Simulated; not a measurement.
**CH5GaOSSi: one molecule under many settings**

Aim: run CH5GaOSSi under a spread of inputs, and see what each costs and gives.

Method: the settings change from run to run; program: unnamed code, Gaussian basis.

### Step 1. The molecule

An earlier PBE0-D4 in a triple-zeta def2 set relaxation fixed the geometry.

SMILES `[GaH2][SiH]1OCS1`, 10 atoms, charge 0, spin multiplicity 1.

Atoms are counted from 1 here; the program's logs count them from 0.

Bond lengths: Ga1–Si2 2.411 Å, Ga1–H6 1.570 Å, Ga1–H7 1.573 Å, Si2–O3 1.676 Å, Si2–S5 2.150 Å, Si2–H8 1.493 Å, O3–C4 1.414 Å, C4–S5 1.858 Å, C4–H9 1.092 Å, C4–H10 1.092 Å. Angles: Si2–Ga1–H6 121.8°, Si2–Ga1–H7 118.6°, H6–Ga1–H7 119.3°, Ga1–Si2–O3 116.8°, Ga1–Si2–S5 109.3°, Ga1–Si2–H8 116.0°, O3–Si2–S5 84.5°, O3–Si2–H8 110.9°, S5–Si2–H8 115.5°, Si2–O3–C4 99.5°, O3–C4–S5 104.2°, O3–C4–H9 111.0°, O3–C4–H10 111.2°, S5–C4–H9 109.8°, S5–C4–H10 110.1°, H9–C4–H10 110.4°, Si2–S5–C4 71.8°.

### Step 2. wB97X-V/aug-cc-pVDZ

Set apart from the defaults: density fitting with cc-pVTZ-jkfit, relativity set to none.

Input file in.yaml:

```yaml
crystal:
  periodic: [false, false, false]
  atoms:
    - {symbol: Ga, position_ang: [-1.885689, 0.275758, -1.350381]}
    - {symbol: Si, position_ang: [-0.286537, -0.786661, 0.107432]}
    - {symbol: O, position_ang: [0.225252, 0.095467, 1.436832]}
    - {symbol: C, position_ang: [1.551141, 0.375483, 1.033203]}
    - {symbol: S, position_ang: [1.698874, -0.428437, -0.635876]}
    - {symbol: H, position_ang: [-2.520285, 1.669320, -1.005061]}
    - {symbol: H, position_ang: [-2.188332, -0.384398, -2.745368]}
    - {symbol: H, position_ang: [-0.585312, -2.199307, 0.488805]}
    - {symbol: H, position_ang: [2.272207, -0.067975, 1.723157]}
    - {symbol: H, position_ang: [1.718684, 1.450749, 0.947248]}
basis:
  gaussian: {orbitals: aug-cc-pVDZ, fitting: {mean_field: cc-pVTZ-jkfit}}
hamiltonian: {xc: {name: wB97X-V}, pseudopotentials: {relativity: none}}
output: {forces: true}
```

The run is started by

```
$ dft run in.yaml --threads 4 --pin off --events-out ev --progress --plain --max-ram 10444MiB
```

The program printed:

```text
Functional definition: wB97X-V
  name "wB97X-V"
  cite "Mardirossian & Head-Gordon, Phys. Chem. Chem. Phys. 16, 9904 (2014) doi:10.1039/C3CP54374A"
  cite "Becke, J. Chem. Phys. 107, 8554 (1997) doi:10.1063/1.475007"
  cite "Vydrov & Van Voorhis, J. Chem. Phys. 133, 244103 (2010) doi:10.1063/1.3521275"
  parameter omega = 0.3/bohr
  parameter cx = 0.167
  parameter cx1 = 0.603
  parameter cx2 = 1.194
  parameter css0 = 0.556
  parameter css1 = -0.257
  parameter cos0 = 1.219
  parameter cos1 = -1.850
  parameter b = 6.0
  parameter c = 0.01
  exchange = spin_sum(e_x_unif_sr(omega)*poly(b97_u_x, 1 - cx, cx1, cx2)) + cx*exact_x_sr(omega) + exact_x_lr(omega)
  correlation = spin_sum(e_c_pw_same_spin*poly(b97_u_same, css0, css1))
      + integral(e_c_pw_opposite_spin*poly(b97_u_opposite, cos0, cos1)) + vv10(b, c)
757 factors; integrals over basis functions are off by at most 3.3e-1 eV
757 factors; integrals over basis functions are off by at most 1.8e-2 eV
mean field evaluation 1: about -74243.9845 eV, gradient 4.3e1 eV
mean field evaluation 2: about -74243.2455 eV, gradient 5.1e1 eV
mean field evaluation 4: about -74247.7678 eV, gradient 1.7e0 eV
mean field evaluation 8: about -74247.7838 eV, gradient 1.2e-1 eV
mean field evaluation 16: about -74247.7839 eV, gradient 1.7e-4 eV
mean field -74247.78387676 eV, -2728.5557305156 hartree, gradient 5.0e-5 eV, S^2 0.000000; 0 other end points of the search recorded, 0 dependent functions left out
the calculation of the forces begins
reference -74247.78387265 eV, -2728.5557303644 hartree; 40, 40 occupied and 141, 141 virtual orbitals, 757 factors
Total energy: -74247.78387265 eV, -2728.5557303644 hartree
Atom 0 at    -1.885689     0.275758    -1.350381 Å, force    -0.036880     0.052644    -0.051888 eV/Å
Atom 1 at    -0.286537    -0.786661     0.107432 Å, force    -0.851063    -0.654073    -0.951115 eV/Å
Atom 2 at     0.225252     0.095467     1.436832 Å, force    -0.026643     0.537208     1.013270 eV/Å
Atom 3 at     1.551141     0.375483     1.033203 Å, force     0.457072     0.135211    -0.024107 eV/Å
Atom 4 at     1.698874    -0.428437    -0.635876 Å, force     0.287745    -0.048219    -0.254405 eV/Å
Atom 5 at    -2.520285     1.669320    -1.005061 Å, force     0.017081    -0.051758    -0.000842 eV/Å
Atom 6 at    -2.188332    -0.384398    -2.745368 Å, force     0.002009     0.008459     0.048953 eV/Å
Atom 7 at    -0.585312    -2.199307     0.488805 Å, force    -0.005958    -0.141332     0.028020 eV/Å
Atom 8 at     2.272207    -0.067975     1.723157 Å, force     0.140519    -0.090352     0.186755 eV/Å
Atom 9 at     1.718684     1.450749     0.947248 Å, force     0.016117     0.252213     0.005359 eV/Å
Dipole moment:    -0.132246    -0.000448     0.055344 e Å
```

It took 5.5 s on 4 threads of INTEL XEON PLATINUM 8581C at 2.30GHz, shared host; peak memory 0.78 GiB.

Largest force 1.434 eV/Å, dipole 0.69 D.

### Step 3. PBE0/def2-TZVP

This run has finite nuclei.

in.yaml, as its differences from that of step 2:

```diff
@@ -14,4 +14,3 @@
 basis:
-  gaussian: {orbitals: aug-cc-pVDZ, fitting: {mean_field: cc-pVTZ-jkfit}}
-hamiltonian: {xc: {name: wB97X-V}, pseudopotentials: {relativity: none}}
-output: {forces: true}
+  gaussian: {orbitals: def2-TZVP, nuclear_model: gaussian}
+hamiltonian: {xc: {name: PBE0}}
```

Launched as before.

The program printed:

```text
Functional definition: PBE0
  name "PBE0"
  cite "Adamo & Barone, J. Chem. Phys. 110, 6158 (1999) doi:10.1063/1.478522"
  cite "Perdew, Burke & Ernzerhof, Phys. Rev. Lett. 77, 3865 (1996) doi:10.1103/PhysRevLett.77.3865"
  parent pbe
  parameter a = 0.25
  parameter kappa = 0.804
  parameter beta = 0.06672455060314922
  exchange = (1 - a)*pbe_x(kappa = kappa, mu = beta*pi^2/3) + a*exact_x
  correlation = pbe_c(beta = beta)
1503 factors; their error is unknown
mean field evaluation 1: about -74236.0071 eV, gradient 5.3e1 eV
mean field evaluation 2: about -74219.2047 eV, gradient 1.0e2 eV
mean field evaluation 4: about -74240.9671 eV, gradient 7.7e0 eV
mean field evaluation 8: about -74241.2969 eV, gradient 3.4e-1 eV
mean field evaluation 16: about -74241.2971 eV, gradient 3.8e-5 eV
mean field -74241.29706387 eV, -2728.3173445385 hartree, gradient 3.8e-5 eV, S^2 0.000000; 0 other end points of the search recorded, 0 dependent functions left out
reference -74241.29709918 eV, -2728.3173458365 hartree; 40, 40 occupied and 174, 174 virtual orbitals, 1503 factors
Total energy: -74241.29709918 eV, -2728.3173458365 hartree
```

Run time: 1.6 s. Hardware: 4 threads of INTEL XEON PLATINUM 8581C at 2.30GHz, shared host; peak memory 0.58 GiB.

### Step 4. wB97X/6-31G*

Options: multiplicity 3, coordinates scaled by 1.12, a grid of angular degree 23.

Input file in.yaml:

```yaml
crystal:
  periodic: [false, false, false]
  atoms:
    - {symbol: Ga, position_ang: [-2.111972, 0.308849, -1.512427]}
    - {symbol: Si, position_ang: [-0.320922, -0.881060, 0.120324]}
    - {symbol: O, position_ang: [0.252282, 0.106923, 1.609252]}
    - {symbol: C, position_ang: [1.737278, 0.420541, 1.157187]}
    - {symbol: S, position_ang: [1.902738, -0.479850, -0.712181]}
    - {symbol: H, position_ang: [-2.822720, 1.869639, -1.125669]}
    - {symbol: H, position_ang: [-2.450932, -0.430526, -3.074812]}
    - {symbol: H, position_ang: [-0.655550, -2.463224, 0.547462]}
    - {symbol: H, position_ang: [2.544871, -0.076132, 1.929936]}
    - {symbol: H, position_ang: [1.924926, 1.624839, 1.060918]}
basis:
  gaussian: {orbitals: "6-31G*", final_grid: {core_spheres: 8, valence_spheres: 7, degree: 23}}
magnetization: {spin_polarized: true, initial_magnetization: 2}
hamiltonian: {xc: {name: wB97X}}
output: {forces: true}
```

Launched as before.

The program printed:

```text
Functional definition: wB97X
  name "wB97X"
  cite "Chai & Head-Gordon, J. Chem. Phys. 128, 084106 (2008) doi:10.1063/1.2834918"
  cite "Becke, J. Chem. Phys. 107, 8554 (1997) doi:10.1063/1.475007"
  parameter omega = 0.3/bohr
  parameter cx = 0.157706
  parameter cx1 = 0.726479
  parameter cx2 = 1.04760
  parameter cx3 = -5.70635
  parameter cx4 = 13.2794
  parameter css1 = -4.33879
  parameter css2 = 18.2308
  parameter css3 = -31.7430
  parameter css4 = 17.2901
  parameter cos1 = 2.37031
  parameter cos2 = -11.3995
  parameter cos3 = 6.58405
  parameter cos4 = -3.78132
  # The coefficients of nought are those of the uniform gas.
  exchange = spin_sum(e_x_unif_sr(omega)*poly(b97_u_x, 1 - cx, cx1, cx2, cx3, cx4)) + cx*exact_x_sr(omega)
      + exact_x_lr(omega)
  correlation = spin_sum(e_c_pw_same_spin*poly(b97_u_same, 1, css1, css2, css3, css4))
      + integral(e_c_pw_opposite_spin*poly(b97_u_opposite, 1, cos1, cos2, cos3, cos4))
1074 factors; integrals over basis functions are off by at most 8.3e-4 eV
310 factors; integrals over basis functions are off by at most 4.5e-6 eV
mean field evaluation 1: about -74237.1096 eV, gradient 3.2e1 eV
mean field evaluation 2: about -74232.6227 eV, gradient 5.0e1 eV
mean field evaluation 4: about -74241.8914 eV, gradient 2.9e0 eV
mean field evaluation 8: about -74242.2498 eV, gradient 9.1e-1 eV
mean field evaluation 16: about -74242.3844 eV, gradient 1.2e-1 eV
mean field evaluation 32: about -74242.3871 eV, gradient 1.7e-2 eV
mean field evaluation 64: about -74242.2912 eV, gradient 1.2e0 eV
mean field -74242.38731625 eV, -2728.3574105745 hartree, gradient 1.6e-6 eV, S^2 2.016088; 6 other end points of the search recorded, 0 dependent functions left out
the calculation of the forces begins
reference -74242.38728547 eV, -2728.3574094437 hartree; 41, 39 occupied and 72, 74 virtual orbitals, 1074 factors
Total energy: -74242.38728547 eV, -2728.3574094437 hartree
Atom 0 at    -2.111972     0.308849    -1.512427 Å, force    -0.820162    -0.028485     0.094963 eV/Å
Atom 1 at    -0.320922    -0.881060     0.120324 Å, force    -0.981921     0.340464     1.511933 eV/Å
Atom 2 at     0.252282     0.106923     1.609252 Å, force     3.128552    -0.851255    -3.448421 eV/Å
Atom 3 at     1.737278     0.420541     1.157187 Å, force    -1.489873     0.097440     0.590242 eV/Å
Atom 4 at     1.902738    -0.479850    -0.712181 Å, force     0.792010     1.247253     2.619101 eV/Å
Atom 5 at    -2.822720     1.869639    -1.125669 Å, force     1.045141    -1.476725    -0.404866 eV/Å
Atom 6 at    -2.450932    -0.430526    -3.074812 Å, force     0.611038     0.693040     1.653885 eV/Å
Atom 7 at    -0.655550    -2.463224     0.547462 Å, force     0.448651     2.174827    -0.452141 eV/Å
Atom 8 at     2.544871    -0.076132     1.929936 Å, force    -2.154991     1.057002    -2.234844 eV/Å
Atom 9 at     1.924926     1.624839     1.060918 Å, force    -0.578443    -3.253561     0.070148 eV/Å
Dipole moment:     0.695661    -0.049042     0.059248 e Å
```

It took 7 s on 4 threads of INTEL XEON PLATINUM 8581C at 2.30GHz, shared host; peak memory 0.53 GiB.

Largest force 4.733 eV/Å, dipole 3.36 D, ⟨S²⟩ 2.016.

### Step 5. B2PLYP/cc-pVTZ

This run has atoms shaken by 0.15 Å.

Input file in.yaml:

```yaml
crystal:
  periodic: [false, false, false]
  atoms:
    - {symbol: Ga, position_ang: [-2.010854, 0.265132, -1.235375]}
    - {symbol: Si, position_ang: [-0.190460, -0.494175, -0.222983]}
    - {symbol: O, position_ang: [0.319531, 0.065293, 1.883311]}
    - {symbol: C, position_ang: [1.511508, 0.225810, 1.023200]}
    - {symbol: S, position_ang: [1.820962, -0.191952, -0.708409]}
    - {symbol: H, position_ang: [-2.635691, 1.530497, -1.377818]}
    - {symbol: H, position_ang: [-2.114811, -0.355179, -2.472396]}
    - {symbol: H, position_ang: [-0.627702, -2.162808, 0.325485]}
    - {symbol: H, position_ang: [2.232530, -0.319794, 1.601384]}
    - {symbol: H, position_ang: [1.480845, 1.218407, 0.768828]}
basis:
  gaussian: {orbitals: cc-pVTZ}
hamiltonian: {xc: {name: B2PLYP}}
output: {forces: true}
```

Same command.

The program printed:

```text
Functional definition: B2PLYP
  name "B2PLYP"
  cite "Grimme, J. Chem. Phys. 124, 034108 (2006) doi:10.1063/1.2148954"
  cite "Becke, Phys. Rev. A 38, 3098 (1988) doi:10.1103/PhysRevA.38.3098"
  cite "Lee, Yang & Parr, Phys. Rev. B 37, 785 (1988) doi:10.1103/PhysRevB.37.785"
  parameter a = 0.53
  parameter c = 0.27
  exchange = (1 - a)*b88_x + a*exact_x
  correlation = (1 - c)*lyp_c + c*(mp2_os + mp2_ss)
1422 factors; integrals over basis functions are off by at most 1.1e-3 eV
mean field evaluation 1: about -74221.8564 eV, gradient 4.9e1 eV
mean field evaluation 2: about -74222.0439 eV, gradient 4.9e1 eV
mean field evaluation 4: about -74225.8549 eV, gradient 2.3e1 eV
mean field evaluation 8: about -74227.1787 eV, gradient 6.9e-1 eV
mean field evaluation 16: about -74227.1870 eV, gradient 1.0e-3 eV
mean field -74227.18704167 eV, -2727.7988107871 hartree, gradient 9.8e-6 eV, S^2 0.000000; 0 other end points of the search recorded, 0 dependent functions left out
21 core orbitals not correlated: weight in the atoms' cores, before any rotation towards them, 1.000 or more for the frozen orbitals, at most 0.000 for the correlated occupied ones
reference -74227.18722985 eV, -2727.7988177025 hartree; 19, 19 occupied and 201, 201 virtual orbitals, 1422 factors
second order -30.19109655 eV of doubles, -0.00000000 eV of singles
the calculation of the forces begins
Total energy: -74235.33882592 eV, -2728.0983833327 hartree
Atom 0 at    -2.010854     0.265132    -1.235375 Å, force     0.504802     0.897694     1.234081 eV/Å
Atom 1 at    -0.190460    -0.494175    -0.222983 Å, force     0.159192    -3.701326     5.121872 eV/Å
Atom 2 at     0.319531     0.065293     1.883311 Å, force    -0.814792    -1.277349    -5.170043 eV/Å
Atom 3 at     1.511508     0.225810     1.023200 Å, force    -0.476173    -0.206964     4.216046 eV/Å
Atom 4 at     1.820962    -0.191952    -0.708409 Å, force    -0.708669    -1.813581    -2.739712 eV/Å
Atom 5 at    -2.635691     1.530497    -1.377818 Å, force    -1.527067     2.508663     0.574509 eV/Å
Atom 6 at    -2.114811    -0.355179    -2.472396 Å, force    -0.464226    -2.371331    -3.318962 eV/Å
Atom 7 at    -0.627702    -2.162808     0.325485 Å, force     0.758307     2.442875    -1.129618 eV/Å
Atom 8 at     2.232530    -0.319794     1.601384 Å, force     1.177473     0.766533    -0.010704 eV/Å
Atom 9 at     1.480845     1.218407     0.768828 Å, force     1.391153     2.754786     1.222532 eV/Å
Dipole moment:    -0.255614     0.082441    -0.448773 e Å
```

Run time: 9.5 s. Hardware: 4 threads of INTEL XEON PLATINUM 8581C at 2.30GHz, shared host; peak memory 0.82 GiB.

Largest force 6.321 eV/Å, dipole 2.51 D.

### Step 6. r2SCAN0/aug-cc-pVDZ

This run has finite nuclei, the search for lower states set to full.

Input file in.yaml:

```yaml
crystal:
  periodic: [false, false, false]
  atoms:
    - {symbol: Ga, position_ang: [-1.885689, 0.275758, -1.350381]}
    - {symbol: Si, position_ang: [-0.286537, -0.786661, 0.107432]}
    - {symbol: O, position_ang: [0.225252, 0.095467, 1.436832]}
    - {symbol: C, position_ang: [1.551141, 0.375483, 1.033203]}
    - {symbol: S, position_ang: [1.698874, -0.428437, -0.635876]}
    - {symbol: H, position_ang: [-2.520285, 1.669320, -1.005061]}
    - {symbol: H, position_ang: [-2.188332, -0.384398, -2.745368]}
    - {symbol: H, position_ang: [-0.585312, -2.199307, 0.488805]}
    - {symbol: H, position_ang: [2.272207, -0.067975, 1.723157]}
    - {symbol: H, position_ang: [1.718684, 1.450749, 0.947248]}
basis:
  gaussian: {orbitals: aug-cc-pVDZ, nuclear_model: gaussian}
hamiltonian: {xc: {name: r2SCAN0}}
scf: {lower_state_search: full}
```

Launched as before.

The program printed:

```text
Functional definition: r2SCAN0
  name "r2SCAN0"
  cite "Bursch, Neugebauer, Ehlert & Grimme, J. Chem. Phys. 156, 134105 (2022) doi:10.1063/5.0086040"
  cite "Furness, Kaplan, Ning, Perdew & Sun, J. Phys. Chem. Lett. 11, 8208 (2020) doi:10.1021/acs.jpclett.0c02405"
  cite "Furness, Kaplan, Ning, Perdew & Sun, J. Phys. Chem. Lett. 11, 9248 (2020) doi:10.1021/acs.jpclett.0c03077"
  parent r2scan
  parameter a = 0.25
  parameter k0 = 0.174
  parameter k1 = 0.065
  parameter a1 = 4.9479
  exchange = (1 - a)*r2scan_x(k0 = k0, k1 = k1, a1 = a1) + a*exact_x
  correlation = r2scan_c
1948 factors; their error is unknown
mean field evaluation 1: about -74246.2974 eV, gradient 4.8e1 eV
mean field evaluation 2: about -74237.4712 eV, gradient 8.1e1 eV
mean field evaluation 4: about -74251.0484 eV, gradient 4.4e0 eV
mean field evaluation 8: about -74251.0908 eV, gradient 4.2e-2 eV
mean field evaluation 16: about -74251.4905 eV, gradient 6.5e-5 eV
mean field -74251.49047933 eV, -2728.6919456473 hartree, gradient 1.3e-5 eV, S^2 0.000000; 0 other end points of the search recorded, 0 dependent functions left out
reference -74251.49050563 eV, -2728.6919466139 hartree; 40, 40 occupied and 141, 141 virtual orbitals, 1948 factors
Total energy: -74251.49050563 eV, -2728.6919466139 hartree
```

It took 3.3 s on 4 threads of INTEL XEON PLATINUM 8581C at 2.30GHz, shared host; peak memory 0.62 GiB.

### Step 7. B97/def2-TZVP

in.yaml, as its differences from that of step 6:

```diff
@@ -14,4 +14,4 @@
 basis:
-  gaussian: {orbitals: aug-cc-pVDZ, nuclear_model: gaussian}
-hamiltonian: {xc: {name: r2SCAN0}}
-scf: {lower_state_search: full}
+  gaussian: {orbitals: def2-TZVP}
+hamiltonian: {xc: {name: B97}}
+output: {forces: true}
```

The command is unchanged.

The program printed:

```text
Functional definition: B97
  name "B97"
  cite "Becke, J. Chem. Phys. 107, 8554 (1997) doi:10.1063/1.475007"
  parameter cx = 0.1943
  parameter cx0 = 0.8094
  parameter cx1 = 0.5073
  parameter cx2 = 0.7481
  parameter css0 = 0.1737
  parameter css1 = 2.3487
  parameter css2 = -2.4868
  parameter cos0 = 0.9454
  parameter cos1 = 0.7471
  parameter cos2 = -4.5961
  exchange = spin_sum(e_x_unif_s*poly(b97_u_x, cx0, cx1, cx2)) + cx*exact_x
  correlation = spin_sum(e_c_pw_same_spin*poly(b97_u_same, css0, css1, css2))
      + integral(e_c_pw_opposite_spin*poly(b97_u_opposite, cos0, cos1, cos2))
1486 factors; their error is unknown
mean field evaluation 1: about -74246.9077 eV, gradient 5.6e1 eV
mean field evaluation 2: about -74183.1017 eV, gradient 1.5e2 eV
mean field evaluation 4: about -74252.4307 eV, gradient 1.0e1 eV
mean field evaluation 8: about -74252.6699 eV, gradient 2.4e-1 eV
mean field evaluation 16: about -74252.8504 eV, gradient 4.2e-3 eV
mean field -74252.85044524 eV, -2728.7419234730 hartree, gradient 3.2e-5 eV, S^2 0.000000; 0 other end points of the search recorded, 0 dependent functions left out
the calculation of the forces begins
reference -74252.85047582 eV, -2728.7419245967 hartree; 40, 40 occupied and 174, 174 virtual orbitals, 1486 factors
Total energy: -74252.85047582 eV, -2728.7419245967 hartree
Atom 0 at    -1.885689     0.275758    -1.350381 Å, force    -0.088203     0.024753    -0.051489 eV/Å
Atom 1 at    -0.286537    -0.786661     0.107432 Å, force    -0.195173    -0.224556    -0.006469 eV/Å
Atom 2 at     0.225252     0.095467     1.436832 Å, force    -0.213231     0.038193     0.246398 eV/Å
Atom 3 at     1.551141     0.375483     1.033203 Å, force     0.248216     0.205024     0.222788 eV/Å
Atom 4 at     1.698874    -0.428437    -0.635876 Å, force     0.243572    -0.128300    -0.399437 eV/Å
Atom 5 at    -2.520285     1.669320    -1.005061 Å, force    -0.032737     0.069908     0.007992 eV/Å
Atom 6 at    -2.188332    -0.384398    -2.745368 Å, force    -0.018623    -0.023383    -0.071036 eV/Å
Atom 7 at    -0.585312    -2.199307     0.488805 Å, force    -0.001624    -0.006355     0.001920 eV/Å
Atom 8 at     2.272207    -0.067975     1.723157 Å, force     0.039490    -0.007611     0.038964 eV/Å
Atom 9 at     1.718684     1.450749     0.947248 Å, force     0.018314     0.052327     0.010369 eV/Å
Dipole moment:    -0.080191     0.012027     0.070034 e Å
```

Wall time 4.4 s (4 threads of INTEL XEON PLATINUM 8581C at 2.30GHz, shared host); peak memory 0.78 GiB.

Largest force 0.485 eV/Å, dipole 0.51 D.

### Step 8. HSE06/def2-mTZVP

Options: atoms shaken by 0.15 Å, D3(BJ) dispersion.

Input file in.yaml:

```yaml
crystal:
  periodic: [false, false, false]
  atoms:
    - {symbol: Ga, position_ang: [-1.698409, 0.297417, -1.304605]}
    - {symbol: Si, position_ang: [-0.308451, -1.097090, 0.143219]}
    - {symbol: O, position_ang: [0.579745, 0.011286, 1.477095]}
    - {symbol: C, position_ang: [1.603349, 0.685755, 1.097272]}
    - {symbol: S, position_ang: [1.803549, -0.599760, -0.767166]}
    - {symbol: H, position_ang: [-2.522424, 1.730710, -0.778920]}
    - {symbol: H, position_ang: [-2.381384, -0.394133, -3.092693]}
    - {symbol: H, position_ang: [-0.548261, -2.177869, 0.525801]}
    - {symbol: H, position_ang: [2.301887, 0.278638, 1.869535]}
    - {symbol: H, position_ang: [1.868482, 1.494837, 0.956908]}
basis:
  gaussian: {orbitals: def2-mTZVP}
hamiltonian: {xc: {name: HSE06}, dispersion: d3bj}
```

Launched as before.

The program printed:

```text
Functional definition: HSE06
  name "HSE06"
  cite "Heyd, Scuseria & Ernzerhof, J. Chem. Phys. 118, 8207 (2003) doi:10.1063/1.1564060"
  cite "Krukau, Vydrov, Izmaylov & Scuseria, J. Chem. Phys. 125, 224106 (2006) doi:10.1063/1.2404663"
  cite "Heyd & Scuseria, J. Chem. Phys. 120, 7274 (2004) doi:10.1063/1.1668634"
  cite "Ernzerhof & Perdew, J. Chem. Phys. 109, 3313 (1998) doi:10.1063/1.476928"
  cite "Perdew, Burke & Ernzerhof, Phys. Rev. Lett. 77, 3865 (1996) doi:10.1103/PhysRevLett.77.3865"
  parent pbe
  parameter a = 0.25
  parameter omega = 0.11/bohr
  # The whole range is PBE's own exchange, as in plane waves. The composition of these papers is wPBEh.
  exchange = pbe_x - a*pbe_x_sr(omega) + a*exact_x_sr(omega)
  correlation = pbe_c
1272 factors; integrals over basis functions are off by at most 1.0e-3 eV
138 factors; integrals over basis functions are off by at most 3.7e-7 eV
mean field evaluation 1: about -74225.4286 eV, gradient 6.2e1 eV
mean field evaluation 2: about -74108.1322 eV, gradient 1.9e2 eV
mean field evaluation 4: about -74232.6175 eV, gradient 1.9e1 eV
mean field evaluation 8: about -74233.4186 eV, gradient 1.8e0 eV
mean field evaluation 16: about -74233.4292 eV, gradient 1.6e-3 eV
mean field -74233.42917602 eV, -2728.0282049933 hartree, gradient 1.8e-5 eV, S^2 0.000000; 0 other end points of the search recorded, 0 dependent functions left out
reference -74233.42922528 eV, -2728.0282068036 hartree; 40, 40 occupied and 98, 98 virtual orbitals, 1272 factors
Total energy: -74233.64962364 eV, -2728.0363062937 hartree
```

It took 1.4 s on 4 threads of INTEL XEON PLATINUM 8581C at 2.30GHz, shared host; peak memory 0.38 GiB.

(Continued in part 2 of 2.)

Hardware for the timed runs behind this: 4 threads of Intel Xeon Platinum 8581C. The machines were shared with other jobs. The program was a development build.
